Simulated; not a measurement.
# CoF (quintet): PBE, BLYP, r2SCAN, B97M-V, PBE0, B3LYP over vertical spin and charge gaps, def2-QZVPP

Aim: run CoF (quintet) with these functionals over vertical spin and charge gaps, and hold them against the top wave-function level at the same points.

Method: def2-QZVPP, all electrons in the functionals; program: unnamed code, Gaussian basis.

The runs, in order: PBE, BLYP, r2SCAN, B97M-V, PBE0, B3LYP, at charge 0, quintet; charge 0, triplet; charge 0, septet; charge 1, quartet; charge 1, sextet.

## Step 1: The system

The geometry is a PBE0/def2-TZVP stationary point (not a proven minimum).

2 atoms, charge 0, spin multiplicity 5.

Atoms are counted from 1 here; the program's logs count them from 0.

Bond lengths: Co1–F2 1.776 Å.

No dispersion term is added; B97M-V holds VV10 nonlocal correlation. B3LYP takes the VWN-RPA correlation.

The geometry shown and the zero of energy belong to the point charge 0, quintet. The yardstick, UCCSD(T), and other wave-function levels (R restricted, U unrestricted, valence and pair active spaces) come from earlier runs.

## Step 2: PBE, charge 0, quintet

Contents of in.yaml:

```yaml
crystal:
  periodic: [false, false, false]
  atoms:
    - {symbol: Co, position_ang: [0.000000, 0.000000, 0.000000]}
    - {symbol: F, position_ang: [0.000000, 0.000000, 1.775600]}
basis:
  gaussian: {orbitals: "def2-QZVPP.json"}
magnetization: {spin_polarized: true, initial_magnetization: 4}
hamiltonian: {xc: {name: PBE}}
output: {orbitals: {seedname: orbitals}}
```

Launch:

```console
$ dft run in.yaml --threads 2 --pin off --events-out ev --progress --plain --max-ram 24576MiB --backend cuda --devices 0, --max-vram 18GiB
```

Output (excerpt; [...] marks lines left out):

```text
Functional definition: PBE
  name "PBE"
  cite "Perdew, Burke & Ernzerhof, Phys. Rev. Lett. 77, 3865 (1996) doi:10.1103/PhysRevLett.77.3865"
  parent pbe
[...]
723 factors; their error is unknown
[...]
mean field -40336.77083556 eV, -1482.3489869614 hartree, gradient 9.1e-6 eV, S^2 6.001753; 8 other end points of the search recorded, 0 dependent functions left out
reference -40336.77088074 eV, -1482.3489886219 hartree; 20, 16 occupied and 137, 141 virtual orbitals, 723 factors
Total energy: -40336.77088074 eV, -1482.3489886219 hartree
```

It took 21 s on 1 × H100 (card shared with other runs) with 2 threads of AMD EPYC 7R13, shared host; peak host memory 0.82 GiB.

From the report: ⟨S²⟩ of the determinant 6.002 (pure quintet: 6.00).

## Step 3: PBE, charge 0, triplet

in.yaml, as its differences from that of step 2:

```diff
@@ -7,3 +7,3 @@
   gaussian: {orbitals: "def2-QZVPP.json"}
-magnetization: {spin_polarized: true, initial_magnetization: 4}
+magnetization: {spin_polarized: true, initial_magnetization: 2}
 hamiltonian: {xc: {name: PBE}}
```

The command is unchanged.

Output (excerpt; [...] marks lines left out):

```text
Functional definition: PBE
  name "PBE"
  cite "Perdew, Burke & Ernzerhof, Phys. Rev. Lett. 77, 3865 (1996) doi:10.1103/PhysRevLett.77.3865"
  parent pbe
[...]
723 factors; their error is unknown
[...]
mean field -40337.33256516 eV, -1482.3696301434 hartree, gradient 5.7e-6 eV, S^2 2.128708; 17 other end points of the search recorded, 0 dependent functions left out
reference -40337.33260688 eV, -1482.3696316768 hartree; 19, 17 occupied and 138, 140 virtual orbitals, 723 factors
Total energy: -40337.33260688 eV, -1482.3696316768 hartree
```

Wall time 21 s (1 × H100 (card shared with other runs) with 2 threads of AMD EPYC 7R13, shared host); peak host memory 0.84 GiB.

From the report: ⟨S²⟩ of the determinant 2.129 (pure triplet: 2.00).

From charge 0, quintet: -54.2 kJ/mol.

## Step 4: PBE, charge 0, septet

in.yaml, as its differences from that of step 3:

```diff
@@ -7,3 +7,3 @@
   gaussian: {orbitals: "def2-QZVPP.json"}
-magnetization: {spin_polarized: true, initial_magnetization: 2}
+magnetization: {spin_polarized: true, initial_magnetization: 6}
 hamiltonian: {xc: {name: PBE}}
```

Launched as before.

Output (excerpt; [...] marks lines left out):

```text
Functional definition: PBE
  name "PBE"
  cite "Perdew, Burke & Ernzerhof, Phys. Rev. Lett. 77, 3865 (1996) doi:10.1103/PhysRevLett.77.3865"
  parent pbe
[...]
723 factors; their error is unknown
[...]
mean field -40330.86376311 eV, -1482.1319060530 hartree, gradient 9.2e-6 eV, S^2 12.002415; 16 other end points of the search recorded, 0 dependent functions left out
reference -40330.86381044 eV, -1482.1319077922 hartree; 21, 15 occupied and 136, 142 virtual orbitals, 723 factors
Total energy: -40330.86381044 eV, -1482.1319077922 hartree
```

Wall time 7 s (1 × H100 (card shared with other runs) with 2 threads of AMD EPYC 7R13, shared host); peak host memory 0.83 GiB.

From the report: ⟨S²⟩ of the determinant 12.002 (pure septet: 12.00).

From charge 0, quintet: +569.9 kJ/mol.

## Step 5: PBE, charge 1, quartet

in.yaml, as its differences from that of step 4:

```diff
@@ -7,3 +7,4 @@
   gaussian: {orbitals: "def2-QZVPP.json"}
-magnetization: {spin_polarized: true, initial_magnetization: 6}
+total_charge: 1
+magnetization: {spin_polarized: true, initial_magnetization: 3}
 hamiltonian: {xc: {name: PBE}}
```

Launched as before.

Output (excerpt; [...] marks lines left out):

```text
Functional definition: PBE
  name "PBE"
  cite "Perdew, Burke & Ernzerhof, Phys. Rev. Lett. 77, 3865 (1996) doi:10.1103/PhysRevLett.77.3865"
  parent pbe
[...]
723 factors; their error is unknown
[...]
mean field -40328.51673529 eV, -1482.0456543714 hartree, gradient 6.2e-6 eV, S^2 3.752864; 12 other end points of the search recorded, 0 dependent functions left out
reference -40328.51676902 eV, -1482.0456556111 hartree; 19, 16 occupied and 138, 141 virtual orbitals, 723 factors
Total energy: -40328.51676902 eV, -1482.0456556111 hartree
```

Wall time 7.5 s (1 × H100 (card shared with other runs) with 2 threads of AMD EPYC 7R13, shared host); peak host memory 0.8 GiB.

From the report: ⟨S²⟩ of the determinant 3.753 (pure quartet: 3.75).

From charge 0, quintet: +796.4 kJ/mol.

## Step 6: PBE, charge 1, sextet

in.yaml, as its differences from that of step 5:

```diff
@@ -8,3 +8,3 @@
 total_charge: 1
-magnetization: {spin_polarized: true, initial_magnetization: 3}
+magnetization: {spin_polarized: true, initial_magnetization: 5}
 hamiltonian: {xc: {name: PBE}}
```

Launched as before.

Output (excerpt; [...] marks lines left out):

```text
Functional definition: PBE
  name "PBE"
  cite "Perdew, Burke & Ernzerhof, Phys. Rev. Lett. 77, 3865 (1996) doi:10.1103/PhysRevLett.77.3865"
  parent pbe
[...]
723 factors; their error is unknown
[...]
mean field -40325.54686124 eV, -1481.9365135132 hartree, gradient 4.3e-5 eV, S^2 8.752964; 9 other end points of the search recorded, 0 dependent functions left out
reference -40325.54690315 eV, -1481.9365150533 hartree; 20, 15 occupied and 137, 142 virtual orbitals, 723 factors
Total energy: -40325.54690315 eV, -1481.9365150533 hartree
```

It took 4.9 s on 1 × H100 (card shared with other runs) with 2 threads of AMD EPYC 7R13, shared host; peak host memory 0.8 GiB.

From the report: ⟨S²⟩ of the determinant 8.753 (pure sextet: 8.75).

From charge 0, quintet: +1082.9 kJ/mol.

## Step 7: BLYP, charge 0, quintet

Contents of in.yaml:

```yaml
crystal:
  periodic: [false, false, false]
  atoms:
    - {symbol: Co, position_ang: [0.000000, 0.000000, 0.000000]}
    - {symbol: F, position_ang: [0.000000, 0.000000, 1.775600]}
basis:
  gaussian: {orbitals: "def2-QZVPP.json"}
magnetization: {spin_polarized: true, initial_magnetization: 4}
hamiltonian: {xc: {name: BLYP}}
```

Launched as before.

Output (excerpt; [...] marks lines left out):

```text
Functional definition: BLYP
  name "BLYP"
  cite "Becke, Phys. Rev. A 38, 3098 (1988) doi:10.1103/PhysRevA.38.3098"
  cite "Lee, Yang & Parr, Phys. Rev. B 37, 785 (1988) doi:10.1103/PhysRevB.37.785"
[...]
723 factors; their error is unknown
[...]
mean field -40347.86677416 eV, -1482.7567551840 hartree, gradient 8.2e-6 eV, S^2 6.002015; 11 other end points of the search recorded, 0 dependent functions left out
reference -40347.86702972 eV, -1482.7567645757 hartree; 20, 16 occupied and 137, 141 virtual orbitals, 723 factors
Total energy: -40347.86702972 eV, -1482.7567645757 hartree
```

Wall time 15 s (1 × H100 (card shared with other runs) with 2 threads of AMD EPYC 7R13, shared host); peak host memory 0.81 GiB.

From the report: ⟨S²⟩ of the determinant 6.002 (pure quintet: 6.00).

## Step 8: BLYP, charge 0, triplet

in.yaml, as its differences from that of step 7:

```diff
@@ -7,3 +7,3 @@
   gaussian: {orbitals: "def2-QZVPP.json"}
-magnetization: {spin_polarized: true, initial_magnetization: 4}
+magnetization: {spin_polarized: true, initial_magnetization: 2}
 hamiltonian: {xc: {name: BLYP}}
```

The command is unchanged.

Output (excerpt; [...] marks lines left out):

```text
Functional definition: BLYP
  name "BLYP"
  cite "Becke, Phys. Rev. A 38, 3098 (1988) doi:10.1103/PhysRevA.38.3098"
  cite "Lee, Yang & Parr, Phys. Rev. B 37, 785 (1988) doi:10.1103/PhysRevB.37.785"
[...]
723 factors; their error is unknown
[...]
mean field -40348.55555010 eV, -1482.7820672331 hartree, gradient 6.3e-6 eV, S^2 2.130434; 17 other end points of the search recorded, 0 dependent functions left out
reference -40348.55580353 eV, -1482.7820765465 hartree; 19, 17 occupied and 138, 140 virtual orbitals, 723 factors
Total energy: -40348.55580353 eV, -1482.7820765465 hartree
```

It took 10 s on 1 × H100 (card shared with other runs) with 2 threads of AMD EPYC 7R13, shared host; peak host memory 0.84 GiB.

From the report: ⟨S²⟩ of the determinant 2.130 (pure triplet: 2.00).

From charge 0, quintet: -66.5 kJ/mol.

## Step 9: BLYP, charge 0, septet

in.yaml, as its differences from that of step 8:

```diff
@@ -7,3 +7,3 @@
   gaussian: {orbitals: "def2-QZVPP.json"}
-magnetization: {spin_polarized: true, initial_magnetization: 2}
+magnetization: {spin_polarized: true, initial_magnetization: 6}
 hamiltonian: {xc: {name: BLYP}}
```

The command is unchanged.

Output (excerpt; [...] marks lines left out):

```text
Functional definition: BLYP
  name "BLYP"
  cite "Becke, Phys. Rev. A 38, 3098 (1988) doi:10.1103/PhysRevA.38.3098"
  cite "Lee, Yang & Parr, Phys. Rev. B 37, 785 (1988) doi:10.1103/PhysRevB.37.785"
[...]
723 factors; their error is unknown
[...]
mean field -40341.76104323 eV, -1482.5323737111 hartree, gradient 9.5e-6 eV, S^2 12.003385; 16 other end points of the search recorded, 0 dependent functions left out
reference -40341.76130502 eV, -1482.5323833317 hartree; 21, 15 occupied and 136, 142 virtual orbitals, 723 factors
Total energy: -40341.76130502 eV, -1482.5323833317 hartree
```

Wall time 8 s (1 × H100 (card shared with other runs) with 2 threads of AMD EPYC 7R13, shared host); peak host memory 0.82 GiB.

From the report: ⟨S²⟩ of the determinant 12.003 (pure septet: 12.00).

From charge 0, quintet: +589.1 kJ/mol.

## Step 10: BLYP, charge 1, quartet

in.yaml, as its differences from that of step 9:

```diff
@@ -7,3 +7,4 @@
   gaussian: {orbitals: "def2-QZVPP.json"}
-magnetization: {spin_polarized: true, initial_magnetization: 6}
+total_charge: 1
+magnetization: {spin_polarized: true, initial_magnetization: 3}
 hamiltonian: {xc: {name: BLYP}}
```

Launched as before.

Output (excerpt; [...] marks lines left out):

```text
Functional definition: BLYP
  name "BLYP"
  cite "Becke, Phys. Rev. A 38, 3098 (1988) doi:10.1103/PhysRevA.38.3098"
  cite "Lee, Yang & Parr, Phys. Rev. B 37, 785 (1988) doi:10.1103/PhysRevB.37.785"
[...]
723 factors; their error is unknown
[...]
mean field -40339.67568827 eV, -1482.4557383298 hartree, gradient 1.1e-5 eV, S^2 3.753133; 12 other end points of the search recorded, 0 dependent functions left out
reference -40339.67592725 eV, -1482.4557471120 hartree; 19, 16 occupied and 138, 141 virtual orbitals, 723 factors
Total energy: -40339.67592725 eV, -1482.4557471120 hartree
```

Run time: 7 s. Hardware: 1 × H100 (card shared with other runs) with 2 threads of AMD EPYC 7R13, shared host; peak host memory 0.82 GiB.

From the report: ⟨S²⟩ of the determinant 3.753 (pure quartet: 3.75).

From charge 0, quintet: +790.3 kJ/mol.

## Step 11: BLYP, charge 1, sextet

in.yaml, as its differences from that of step 10:

```diff
@@ -8,3 +8,3 @@
 total_charge: 1
-magnetization: {spin_polarized: true, initial_magnetization: 3}
+magnetization: {spin_polarized: true, initial_magnetization: 5}
 hamiltonian: {xc: {name: BLYP}}
```

The command is unchanged.

Output (excerpt; [...] marks lines left out):

```text
Functional definition: BLYP
  name "BLYP"
  cite "Becke, Phys. Rev. A 38, 3098 (1988) doi:10.1103/PhysRevA.38.3098"
  cite "Lee, Yang & Parr, Phys. Rev. B 37, 785 (1988) doi:10.1103/PhysRevB.37.785"
[...]
723 factors; their error is unknown
[...]
mean field -40336.64751011 eV, -1482.3444548347 hartree, gradient 1.8e-5 eV, S^2 8.753856; 10 other end points of the search recorded, 0 dependent functions left out
reference -40336.64775843 eV, -1482.3444639604 hartree; 20, 15 occupied and 137, 142 virtual orbitals, 723 factors
Total energy: -40336.64775843 eV, -1482.3444639604 hartree
```

It took 4 s on 1 × H100 (card shared with other runs) with 2 threads of AMD EPYC 7R13, shared host; peak host memory 0.8 GiB.

From the report: ⟨S²⟩ of the determinant 8.754 (pure sextet: 8.75).

From charge 0, quintet: +1082.5 kJ/mol.

## Step 12: r2SCAN, charge 0, quintet

Contents of in.yaml:

```yaml
crystal:
  periodic: [false, false, false]
  atoms:
    - {symbol: Co, position_ang: [0.000000, 0.000000, 0.000000]}
    - {symbol: F, position_ang: [0.000000, 0.000000, 1.775600]}
basis:
  gaussian: {orbitals: "def2-QZVPP.json"}
magnetization: {spin_polarized: true, initial_magnetization: 4}
hamiltonian: {xc: {name: r2SCAN}}
```

Launched as before.

Output (excerpt; [...] marks lines left out):

```text
Functional definition: r2SCAN
  name "r2SCAN"
  cite "Furness, Kaplan, Ning, Perdew & Sun, J. Phys. Chem. Lett. 11, 8208 (2020) doi:10.1021/acs.jpclett.0c02405"
  cite "Furness, Kaplan, Ning, Perdew & Sun, J. Phys. Chem. Lett. 11, 9248 (2020) doi:10.1021/acs.jpclett.0c03077"
  parent r2scan
[...]
723 factors; their error is unknown
[...]
mean field -40344.42903554 eV, -1482.6304206199 hartree, gradient 2.1e-6 eV, S^2 6.002976; 10 other end points of the search recorded, 0 dependent functions left out
reference -40344.42905605 eV, -1482.6304213736 hartree; 20, 16 occupied and 137, 141 virtual orbitals, 723 factors
Total energy: -40344.42905605 eV, -1482.6304213736 hartree
```

Run time: 14 s. Hardware: 1 × H100 (card shared with other runs) with 2 threads of AMD EPYC 7R13, shared host; peak host memory 0.84 GiB.

From the report: ⟨S²⟩ of the determinant 6.003 (pure quintet: 6.00).

## Step 13: r2SCAN, charge 0, triplet

in.yaml, as its differences from that of step 12:

```diff
@@ -7,3 +7,3 @@
   gaussian: {orbitals: "def2-QZVPP.json"}
-magnetization: {spin_polarized: true, initial_magnetization: 4}
+magnetization: {spin_polarized: true, initial_magnetization: 2}
 hamiltonian: {xc: {name: r2SCAN}}
```

The command is unchanged.

Output (excerpt; [...] marks lines left out):

```text
Functional definition: r2SCAN
  name "r2SCAN"
  cite "Furness, Kaplan, Ning, Perdew & Sun, J. Phys. Chem. Lett. 11, 8208 (2020) doi:10.1021/acs.jpclett.0c02405"
  cite "Furness, Kaplan, Ning, Perdew & Sun, J. Phys. Chem. Lett. 11, 9248 (2020) doi:10.1021/acs.jpclett.0c03077"
  parent r2scan
[...]
723 factors; their error is unknown
[...]
mean field -40344.68927258 eV, -1482.6399841548 hartree, gradient 1.0e-5 eV, S^2 2.260196; 13 other end points of the search recorded, 0 dependent functions left out
reference -40344.68929274 eV, -1482.6399848955 hartree; 19, 17 occupied and 138, 140 virtual orbitals, 723 factors
Total energy: -40344.68929274 eV, -1482.6399848955 hartree
```

Wall time 9 s (1 × H100 (card shared with other runs) with 2 threads of AMD EPYC 7R13, shared host); peak host memory 0.83 GiB.

From the report: ⟨S²⟩ of the determinant 2.260 (pure triplet: 2.00).

From charge 0, quintet: -25.1 kJ/mol.

## Step 14: r2SCAN, charge 0, septet

in.yaml, as its differences from that of step 13:

```diff
@@ -7,3 +7,3 @@
   gaussian: {orbitals: "def2-QZVPP.json"}
-magnetization: {spin_polarized: true, initial_magnetization: 2}
+magnetization: {spin_polarized: true, initial_magnetization: 6}
 hamiltonian: {xc: {name: r2SCAN}}
```

The command is unchanged.

Output (excerpt; [...] marks lines left out):

```text
Functional definition: r2SCAN
  name "r2SCAN"
  cite "Furness, Kaplan, Ning, Perdew & Sun, J. Phys. Chem. Lett. 11, 8208 (2020) doi:10.1021/acs.jpclett.0c02405"
  cite "Furness, Kaplan, Ning, Perdew & Sun, J. Phys. Chem. Lett. 11, 9248 (2020) doi:10.1021/acs.jpclett.0c03077"
  parent r2scan
[...]
723 factors; their error is unknown
[...]
mean field -40338.60062947 eV, -1482.4162306475 hartree, gradient 1.7e-6 eV, S^2 12.004851; 17 other end points of the search recorded, 0 dependent functions left out
reference -40338.60065527 eV, -1482.4162315956 hartree; 21, 15 occupied and 136, 142 virtual orbitals, 723 factors
Total energy: -40338.60065527 eV, -1482.4162315956 hartree
```

It took 11 s on 1 × H100 (card shared with other runs) with 2 threads of AMD EPYC 7R13, shared host; peak host memory 0.83 GiB.

From the report: ⟨S²⟩ of the determinant 12.005 (pure septet: 12.00).

From charge 0, quintet: +562.4 kJ/mol.

## Step 15: r2SCAN, charge 1, quartet

in.yaml, as its differences from that of step 14:

```diff
@@ -7,3 +7,4 @@
   gaussian: {orbitals: "def2-QZVPP.json"}
-magnetization: {spin_polarized: true, initial_magnetization: 6}
+total_charge: 1
+magnetization: {spin_polarized: true, initial_magnetization: 3}
 hamiltonian: {xc: {name: r2SCAN}}
```

The command is unchanged.

Output (excerpt; [...] marks lines left out):

```text
Functional definition: r2SCAN
  name "r2SCAN"
  cite "Furness, Kaplan, Ning, Perdew & Sun, J. Phys. Chem. Lett. 11, 8208 (2020) doi:10.1021/acs.jpclett.0c02405"
  cite "Furness, Kaplan, Ning, Perdew & Sun, J. Phys. Chem. Lett. 11, 9248 (2020) doi:10.1021/acs.jpclett.0c03077"
  parent r2scan
[...]
723 factors; their error is unknown
[...]
mean field -40335.97066527 eV, -1482.3195812457 hartree, gradient 3.6e-6 eV, S^2 3.754153; 13 other end points of the search recorded, 0 dependent functions left out
reference -40335.97067699 eV, -1482.3195816765 hartree; 19, 16 occupied and 138, 141 virtual orbitals, 723 factors
Total energy: -40335.97067699 eV, -1482.3195816765 hartree
```

Wall time 8 s (1 × H100 (card shared with other runs) with 2 threads of AMD EPYC 7R13, shared host); peak host memory 0.84 GiB.

From the report: ⟨S²⟩ of the determinant 3.754 (pure quartet: 3.75).

From charge 0, quintet: +816.1 kJ/mol.

## Step 16: r2SCAN, charge 1, sextet

in.yaml, as its differences from that of step 15:

```diff
@@ -8,3 +8,3 @@
 total_charge: 1
-magnetization: {spin_polarized: true, initial_magnetization: 3}
+magnetization: {spin_polarized: true, initial_magnetization: 5}
 hamiltonian: {xc: {name: r2SCAN}}
```

Same command.

Output (excerpt; [...] marks lines left out):

```text
Functional definition: r2SCAN
  name "r2SCAN"
  cite "Furness, Kaplan, Ning, Perdew & Sun, J. Phys. Chem. Lett. 11, 8208 (2020) doi:10.1021/acs.jpclett.0c02405"
  cite "Furness, Kaplan, Ning, Perdew & Sun, J. Phys. Chem. Lett. 11, 9248 (2020) doi:10.1021/acs.jpclett.0c03077"
  parent r2scan
[...]
723 factors; their error is unknown
[...]
mean field -40333.10085791 eV, -1482.2141177704 hartree, gradient 1.2e-5 eV, S^2 8.755896; 3 other end points of the search recorded, 0 dependent functions left out
reference -40333.10087144 eV, -1482.2141182676 hartree; 20, 15 occupied and 137, 142 virtual orbitals, 723 factors
Total energy: -40333.10087144 eV, -1482.2141182676 hartree
```

Wall time 6.5 s (1 × H100 (card shared with other runs) with 2 threads of AMD EPYC 7R13, shared host); peak host memory 0.81 GiB.

From the report: ⟨S²⟩ of the determinant 8.756 (pure sextet: 8.75).

From charge 0, quintet: +1093.0 kJ/mol.

## Step 17: B97M-V, charge 0, quintet

Contents of in.yaml:

```yaml
crystal:
  periodic: [false, false, false]
  atoms:
    - {symbol: Co, position_ang: [0.000000, 0.000000, 0.000000]}
    - {symbol: F, position_ang: [0.000000, 0.000000, 1.775600]}
basis:
  gaussian: {orbitals: "def2-QZVPP.json"}
magnetization: {spin_polarized: true, initial_magnetization: 4}
hamiltonian: {xc: {name: B97M-V}}
```

Launched as before.

Output (excerpt; [...] marks lines left out):

```text
Functional definition: B97M-V
  name "B97M-V"
  cite "Mardirossian & Head-Gordon, J. Chem. Phys. 142, 074111 (2015) doi:10.1063/1.4907719"
  cite "Becke, J. Chem. Phys. 107, 8554 (1997) doi:10.1063/1.475007"
  cite "Vydrov & Van Voorhis, J. Chem. Phys. 133, 244103 (2010) doi:10.1063/1.3521275"
  # Of w^i u^j: cxij and so on, Table III.
[...]
  gx(w, u) = cx00 + cx01*u + cx02*u^2 + (cx10 + cx11*u)*w
[...]
  gos(w, u) = cos00 + cos01*u + cos03*u^3 + cos10*w + cos32*w^3*u^2
[...]
      + integral(e_c_pw_mod_opposite_spin*gos(b97_w_opposite, b97_u_opposite)) + vv10(b, c)
723 factors; their error is unknown
[...]
mean field -40336.75052472 eV, -1482.3482405518 hartree, gradient 1.6e-6 eV, S^2 6.003323; 6 other end points of the search recorded, 0 dependent functions left out
reference -40336.75058615 eV, -1482.3482428096 hartree; 20, 16 occupied and 137, 141 virtual orbitals, 723 factors
Total energy: -40336.75058615 eV, -1482.3482428096 hartree
```

Run time: 8.5 s. Hardware: 1 × H100 (card shared with other runs) with 2 threads of AMD EPYC 7R13, shared host; peak host memory 0.87 GiB.

From the report: ⟨S²⟩ of the determinant 6.003 (pure quintet: 6.00).

## Step 18: B97M-V, charge 0, triplet

in.yaml, as its differences from that of step 17:

```diff
@@ -7,3 +7,3 @@
   gaussian: {orbitals: "def2-QZVPP.json"}
-magnetization: {spin_polarized: true, initial_magnetization: 4}
+magnetization: {spin_polarized: true, initial_magnetization: 2}
 hamiltonian: {xc: {name: B97M-V}}
```

Same command.

Output (excerpt; [...] marks lines left out):

```text
Functional definition: B97M-V
  name "B97M-V"
  cite "Mardirossian & Head-Gordon, J. Chem. Phys. 142, 074111 (2015) doi:10.1063/1.4907719"
  cite "Becke, J. Chem. Phys. 107, 8554 (1997) doi:10.1063/1.475007"
  cite "Vydrov & Van Voorhis, J. Chem. Phys. 133, 244103 (2010) doi:10.1063/1.3521275"
  # Of w^i u^j: cxij and so on, Table III.
[...]
  gx(w, u) = cx00 + cx01*u + cx02*u^2 + (cx10 + cx11*u)*w
[...]
  gos(w, u) = cos00 + cos01*u + cos03*u^3 + cos10*w + cos32*w^3*u^2
[...]
      + integral(e_c_pw_mod_opposite_spin*gos(b97_w_opposite, b97_u_opposite)) + vv10(b, c)
723 factors; their error is unknown
[...]
mean field -40336.92141832 eV, -1482.3545207757 hartree, gradient 8.7e-6 eV, S^2 2.205192; 14 other end points of the search recorded, 0 dependent functions left out
reference -40336.92147956 eV, -1482.3545230265 hartree; 19, 17 occupied and 138, 140 virtual orbitals, 723 factors
Total energy: -40336.92147956 eV, -1482.3545230265 hartree
```

Wall time 9.5 s (1 × H100 (card shared with other runs) with 2 threads of AMD EPYC 7R13, shared host); peak host memory 0.89 GiB.

From the report: ⟨S²⟩ of the determinant 2.205 (pure triplet: 2.00).

From charge 0, quintet: -16.5 kJ/mol.

(Part 1 of 2 ends here.)
